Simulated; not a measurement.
**SiS2: field gradients as cell or settings change**

Aim: follow the field gradients at the nuclei of SiS2 through further changes. The cell is a computed entry of the Materials Project. Its positions were relaxed in an earlier run. Planned: a check of ecutwfc with shift; xy shear strain of -4 %; a check of lower_state_search; xy shear strain of -1 %.

Computed with an electronic-structure code (DFT, PBE, plane-wave PAW, default files, scalar-relativistic, as far as a step names no other, unless a step's input says otherwise).

2 further runs of the same task are left out: 2 that didn't finish.

## 1. The structure to begin with

It takes space group P2_1/c (No. 14, monoclinic). The conventional cell has a = 6.424 Å, b = 7.947 Å, c = 5.880 Å, α = 90.00°, β = 104.07°, γ = 90.00°. Around Si (site symmetry 1) lie 4 S at 2.14 to 2.15 Å. Around S (site symmetry 1) lie 2 Si at 2.15 Å. S (site symmetry 1) is surrounded by 2 Si at 2.14 to 2.15 Å.

Coordinates:

```
CELL_PARAMETERS angstrom
6.42398 0.00000 0.00000
0.00000 7.94686 0.00000
-1.42981 0.00000 5.70307
ATOMIC_POSITIONS crystal
Si 0.11787 0.36451 0.61356
Si 0.88213 0.86451 0.88644
Si 0.88213 0.63549 0.38644
Si 0.11787 0.13549 0.11356
S 0.22250 0.60479 0.51429
S 0.77750 0.10479 0.98571
S 0.77750 0.39521 0.48571
S 0.22250 0.89521 0.01429
S 0.24586 0.14467 0.48721
S 0.75414 0.64467 0.01279
S 0.75414 0.85533 0.51279
S 0.24586 0.35533 0.98721
```

The earlier run gave: gap on the mesh 3.21 eV, largest force 0.013 eV/Å, pressure 0.9 GPa.

Site by site (atoms counted from 1):

| site | atoms | first shell | V_zz (10²¹ V/m²) | η | C_Q (MHz) |
| --- | --- | --- | --- | --- | --- |
| Si | 1, 2, 3, 4 | 4 S at 2.14–2.15 Å | 0.73 | 0.58 | – |
| S5 | 5, 6, 7, 8 | 2 Si at 2.15 Å, angle 81° | -13.39 | 0.62 | 22.5 (³³S) |
| S9 | 9, 10, 11, 12 | 2 Si at 2.14–2.15 Å, angle 107° | -14.17 | 0.71 | 23.8 (³³S) |

V_zz is the principal component of the electric field gradient with the largest magnitude, η = (V_xx − V_yy)/V_zz and C_Q = eQV_zz/h. Quadrupole moments are those of Pyykkö's year-2017 table. A dash under C_Q marks elements without a common quadrupolar isotope.

## 2. A check on settings: basis.ecutwfc = 18.4 Ry, kpoints.mp_grid.shift = [0.5, 0.5, 0.5]

input.yaml reads:

```yaml
crystal:
  lattice:
    - [6.4239786121, 0.0, 0.0]
    - [0.0, 7.94685621, 0.0]
    - [-1.4298059042, 0.0, 5.7030704257]
  atoms:
    - { symbol: Si, position: [0.1178660765, 0.3645091119, 0.6135592889] }
    - { symbol: Si, position: [0.8821339235, 0.8645091119, 0.8864407111] }
    - { symbol: Si, position: [0.8821339235, 0.6354908881, 0.3864407111] }
    - { symbol: Si, position: [0.1178660765, 0.1354908881, 0.1135592889] }
    - { symbol: S, position: [0.2224968161, 0.6047911047, 0.514294805] }
    - { symbol: S, position: [0.7775031839, 0.1047911047, 0.985705195] }
    - { symbol: S, position: [0.7775031839, 0.3952088953, 0.485705195] }
    - { symbol: S, position: [0.2224968161, 0.8952088953, 0.014294805] }
    - { symbol: S, position: [0.2458593321, 0.1446697029, 0.4872125] }
    - { symbol: S, position: [0.7541406679, 0.6446697029, 0.0127875] }
    - { symbol: S, position: [0.7541406679, 0.8553302971, 0.5127875] }
    - { symbol: S, position: [0.2458593321, 0.3553302971, 0.9872125] }
kpoints:
  mp_grid: { grid: [5, 4, 5], shift: [0.5, 0.5, 0.5] }
scf:
  occupations: { method: fermi_dirac, width: 0.02 }
hamiltonian:
  xc: pbe
  pseudopotentials: { kind: paw }
output:
  forces: true
  stress: true
  populations: true
  efg: { quadrupole_moments_barn: { S: -0.0694 }, contact_densities: true }
basis:
  ecutwfc: "18.4 Ry"
```

Command:

```console
> dft run input.yaml --threads 1 --pin off --max-ram 3072MiB --backend cpu --events-out ev --progress --plain --runs-dir out
```

Output:

```text
Warning: basis.ecutwfc = 250.34475346308957 eV is below the records' recommended 420 eV, and the density's cutoff is lower with it unless basis.ecutrho_ratio is high enough to keep the records' density cutoff: compare with a run at a higher cutoff
Warning: RAYON_NUM_THREADS=1 ignored (pool sized by the plan → 1); use --threads N
Engine: dft, x86_64-unknown-linux-gnu
Pseudopotentials: kind: paw
Pseudopotential: Si, paw, valence charge 4, recommended cutoff 420 eV (normal), Si.paw
Pseudopotential: S, paw, valence charge 6, recommended cutoff 420 eV (normal), S.paw
Functional definition: PBE
  parameter kappa = 0.804
  parameter beta = 0.06672455060314922
  exchange = pbe_x(kappa = kappa, mu = beta*pi^2/3)
  correlation = pbe_c(beta = beta)
Crystal: 12 atoms, lattice volume = 291.144 Å³
Basis set: ecut = 250.34475346308957 eV, 2641 PW (Γ), exchange–correlation on 72×90×64 points (8 copies of the dense FFT grid, shifted against one another)
Bands: 44, of which v1, the nominal top of the filled ones, is band 32 counted from 1 (31 counted from 0)
Symmetry: 4 space group operations
Space group: P21/c (ITA 14), of the structure as read, at distance tolerance 6.6e-5 Å
k-points: 26 of 100
Non-local potential: Si, projectors of the file, l = 0: 2, l = 1: 2, l = 2: 2
Non-local potential: S, projectors of the file, l = 0: 2, l = 1: 2, l = 2: 2
PAW form: soft (Blöchl's): semilocal exchange-correlation on the pseudo side does not see the compensation charge
PAW one-centre angular grid: Si, 110 points (default); XC on 64 Gauss nodes
PAW one-centre angular grid: S, 110 points (default); XC on 64 Gauss nodes
Initial density: superposition of atomic densities (neutral atoms: chi_scale 0, normalization atom), corrected by the library's trained network
Initial wavefunctions: pseudopotential atomic-orbital guess
Functional: x = pbe(κ = 0.804, μ = 0.2195149727645171), c = pbe(β = 0.06672455060314922)
SCF iter   1: F=—  HF=-9766.805678 eV  |F-HF|=—  |Δ(HF+E_count)|=         —  Δρ=2.80e-3  dr2=8.37e-3  ethr=1.77e-3  ⟨swp⟩=7.2  Hψ=5589  notcnv=0  defer=2
preconditioner: auto → Resta (q_TF=auto, 2.120 Å⁻¹)  ε∞=4.0  [insulator: Δε(μ)=3.307 eV  Ē_g=10.062 eV  σ=0.020 eV  W_gap=1.00  n_scr=44 (ndim 8)  ℏωp=17.4 eV  f_vac=0.025  D(μ)=0.00/eV (n_scr^D=0)  ε∞_Penn≈4.0]
SCF iter   2: F=—  HF=-9766.805057 eV  |F-HF|=—  |Δ(HF+E_count)|=   6.21e-4  Δρ=1.46e-3  dr2=2.01e-3  ethr=1.31e-5  ⟨swp⟩=2.1  Hψ=2328  notcnv=0  defer=172
SCF iter   3: F=—  HF=-9766.808272 eV  |F-HF|=—  |Δ(HF+E_count)|=   3.21e-3  Δρ=3.24e-4  dr2=4.52e-4  ethr=3.14e-6  ⟨swp⟩=2.0  Hψ=1700  notcnv=0  defer=172
SCF iter   4: F=—  HF=-9766.808354 eV  |F-HF|=—  |Δ(HF+E_count)|=   8.22e-5  Δρ=9.52e-5  dr2=4.60e-5  ethr=7.07e-7  ⟨swp⟩=2.2  Hψ=1525  notcnv=0  defer=172
SCF iter   5: F=—  HF=-9766.810060 eV  |F-HF|=—  |Δ(HF+E_count)|=   1.71e-3  Δρ=2.77e-5  dr2=2.02e-6  ethr=7.19e-8  ⟨swp⟩=2.0  Hψ=1593  notcnv=0  defer=172
SCF iter   6: F=-9766.810064 eV  HF=-9766.810064 eV  |F-HF|=5.62e-8  |Δ(HF+E_count)|=   3.86e-6  Δρ=6.00e-6  dr2=8.46e-8  ethr=1.56e-10  ⟨swp⟩=10.1  Hψ=6368  notcnv=0
SCF 1 converged in 6 iterations: F = -9766.810064 eV  dr2 = 8.46e-8
SCF converged after 6 iterations
Free energy (F): -9766.810064 eV
Harris-Foulkes:  -9766.810064 eV  (|F-HF|=5.62e-8)
Internal energy: -9766.810064 eV  (E = F + TS)
E sigma→0 (E₀):  -9766.810064 eV
Fermi energy:    4.368584 eV
--- Per-component energies (eV) ---
  E_band       = -155.063556
  E_kinetic    = 1022.075131
  E_local      = -1658.587890  (includes V_loc(G=0)·N_el)
  E_nonlocal   = 329.378509
  E_hartree    = 544.965361
  E_xc         = -998.718671
  E_vxc        = -887.689412  (∫ρ·V_xc dr)
  E_paw        = -6853.893427  (= ΣΔE_a)
  E_vpaw       = -50.173572  (= ΣTr[D̂ρ^β])
  E_aug_tail   = 0.000309  (compensation charges beyond the density's cutoff)
  E_ewald      = -2152.029386
  E_smearing   = -0.000000  (= −TS)
  E_closure    = 0.000000  (closes the sum)
  Σ components = -9766.810064   (vs F -9766.810064, Δ=0.00e0)
--- Forces (eV/Å), atoms counted from 1 ---
  atom   1  Si     0.01309346    -0.00207861     0.01877127
  atom   2  Si    -0.01309346    -0.00207861    -0.01877127
  atom   3  Si    -0.01309346     0.00207861    -0.01877127
  atom   4  Si     0.01309346     0.00207861     0.01877127
  atom   5  S      0.01064314     0.01744572    -0.00562695
  atom   6  S     -0.01064314     0.01744572     0.00562695
  atom   7  S     -0.01064314    -0.01744572     0.00562695
  atom   8  S      0.01064314    -0.01744572    -0.00562695
  atom   9  S     -0.00266377    -0.00535794    -0.00017363
  atom  10  S      0.00266377    -0.00535794     0.00017363
  atom  11  S      0.00266377     0.00535794     0.00017363
  atom  12  S     -0.00266377     0.00535794    -0.00017363
  max |Σ_I F_I| component: 3.47e-18 eV/Å
--- Stress (GPa, compression-positive) ---
        0.913884       0.000000      -0.008946
        0.000000       1.025377       0.000000
       -0.008945       0.000000       1.021324
  P = ⅓ Tr σ = 0.9869 GPa (9.869 kbar)
--- PAW observables at the nuclei: V_zz in 10²¹ V/m², potentials from the cell's mean, atoms counted from 1 ---
  atom   1  Si V_zz =    +0.734865   η = 0.5850   by run symmetry: allowed
            electrostatic potential = -1353.742030 V   contact ρ = 12808.541212 e/Å³
  atom   2  Si V_zz =    +0.734865   η = 0.5850   by run symmetry: allowed
            electrostatic potential = -1353.742030 V   contact ρ = 12808.541212 e/Å³
  atom   3  Si V_zz =    +0.734865   η = 0.5850   by run symmetry: allowed
            electrostatic potential = -1353.742030 V   contact ρ = 12808.541212 e/Å³
  atom   4  Si V_zz =    +0.734865   η = 0.5850   by run symmetry: allowed
            electrostatic potential = -1353.742030 V   contact ρ = 12808.541212 e/Å³
  atom   5  S  V_zz =   -13.292691   η = 0.6212   by run symmetry: allowed   C_q = +22.3063 MHz
            electrostatic potential = -1629.733383 V   contact ρ = 19769.760156 e/Å³
  atom   6  S  V_zz =   -13.292691   η = 0.6212   by run symmetry: allowed   C_q = +22.3063 MHz
            electrostatic potential = -1629.733383 V   contact ρ = 19769.760156 e/Å³
  atom   7  S  V_zz =   -13.292691   η = 0.6212   by run symmetry: allowed   C_q = +22.3063 MHz
            electrostatic potential = -1629.733383 V   contact ρ = 19769.760156 e/Å³
  atom   8  S  V_zz =   -13.292691   η = 0.6212   by run symmetry: allowed   C_q = +22.3063 MHz
            electrostatic potential = -1629.733383 V   contact ρ = 19769.760156 e/Å³
  atom   9  S  V_zz =   -14.069282   η = 0.7149   by run symmetry: allowed   C_q = +23.6094 MHz
            electrostatic potential = -1629.741884 V   contact ρ = 19768.890783 e/Å³
  atom  10  S  V_zz =   -14.069282   η = 0.7149   by run symmetry: allowed   C_q = +23.6094 MHz
            electrostatic potential = -1629.741884 V   contact ρ = 19768.890783 e/Å³
  atom  11  S  V_zz =   -14.069282   η = 0.7149   by run symmetry: allowed   C_q = +23.6094 MHz
            electrostatic potential = -1629.741884 V   contact ρ = 19768.890783 e/Å³
  atom  12  S  V_zz =   -14.069282   η = 0.7149   by run symmetry: allowed   C_q = +23.6094 MHz
            electrostatic potential = -1629.741884 V   contact ρ = 19768.890783 e/Å³
--- Band table (eV; the first three rows and the last of 26) ---
  k-point 0: bands = ["-11.3807", "-10.6751", "-10.1858", "-9.2595", "-9.0326", "-8.9872", "-8.9416", "-8.7002", "-5.0760", "-3.9105", "-2.8114", "-2.6920", "-1.6851", "-1.5298", "-1.3844", "-0.9952", "-0.8984", "-0.6796", "0.2250", "0.4540", "0.5380", "0.7972", "1.1343", "1.1816", "1.3919", "1.8677", "2.0047", "2.0912", "2.2975", "2.4134", "2.4603", "2.4969", "6.1825", "6.7526", "6.8006", "6.8967", "7.0757", "7.7713", "7.9852", "8.0841", "8.1880", "8.4521", "8.7626", "8.9902"]
  k-point 1: bands = ["-11.2118", "-10.7451", "-10.0630", "-9.3895", "-9.1881", "-9.0798", "-8.9634", "-8.8004", "-4.6067", "-3.6251", "-3.1547", "-2.7788", "-1.7722", "-1.6410", "-1.0677", "-1.0436", "-0.5893", "-0.3880", "0.1209", "0.3592", "0.5647", "0.7790", "0.9884", "1.0679", "1.3091", "1.6166", "2.0512", "2.1564", "2.2057", "2.3172", "2.4011", "2.4837", "6.3052", "6.5346", "6.7755", "7.0688", "7.3771", "7.7449", "7.8796", "7.9726", "8.2117", "8.5566", "8.7057", "8.8617"]
  k-point 2: bands = ["-10.9695", "-10.9499", "-9.7634", "-9.7408", "-9.1873", "-9.1753", "-8.9036", "-8.8960", "-3.9925", "-3.9767", "-3.0772", "-3.0449", "-1.7126", "-1.6505", "-0.9332", "-0.8995", "-0.4359", "-0.4164", "0.2927", "0.3233", "0.4758", "0.5734", "0.9013", "0.9903", "1.2272", "1.4245", "2.1190", "2.1636", "2.3461", "2.3778", "2.4830", "2.5504", "6.1502", "6.1977", "6.8875", "6.9299", "7.4217", "7.5969", "7.8675", "8.0440", "8.2118", "8.3069", "8.7894", "8.8765"]
  k-point 25: bands = ["-10.9270", "-10.9270", "-9.7687", "-9.7687", "-9.1672", "-9.1672", "-8.9653", "-8.9653", "-4.0045", "-4.0045", "-3.0158", "-3.0158", "-1.5071", "-1.5071", "-0.9238", "-0.9238", "-0.6851", "-0.6851", "0.4301", "0.4301", "0.5618", "0.5618", "0.8476", "0.8476", "1.5918", "1.5918", "1.9738", "1.9738", "2.4046", "2.4046", "2.6804", "2.6804", "6.4124", "6.4124", "6.5695", "6.5695", "7.1478", "7.1478", "7.8047", "7.8047", "8.2805", "8.2805", "8.4412", "8.4412"]
--- Löwdin populations: 12 sites ---
  site symbol       q [e]
     0     Si      3.2616
     1     Si      3.2616
     2     Si      3.2616
     3     Si      3.2616
     4      S      6.2370
     5      S      6.2370
     6      S      6.2370
     7      S      6.2370
     8      S      6.2384
     9      S      6.2384
    10      S      6.2384
    11      S      6.2384
  spilling = 0.016442 (of n_electrons = 64.000000)
```

Wall time 9.2 s (1 thread of an x86-64 CPU, shared host); peak memory 0.51 GiB.

The run ends with gap on the mesh 3.31 eV, largest force 0.023 eV/Å, pressure 1.0 GPa.

Against step 1 (V_zz in 10²¹ V/m²):

```
site         atoms  V_zz, PBE relaxed  V_zz, new settings  η, PBE relaxed  η, new settings
  Si    1, 2, 3, …               0.73                0.73            0.58             0.59
  S5    5, 6, 7, …             -13.39              -13.29            0.62             0.62
  S9  9, 10, 11, …             -14.17              -14.07            0.71             0.71
```

The sizes of the gradients above 0.15 moved by 0.7 % in the median, 0.7 % at the site that moves most (small gradients counted from 0.15; S9, -14.173 to -14.069). The free energy moved by +65.0 meV/atom. These settings are under the usual standard, and the error shows.

[end of part 1 of 4]
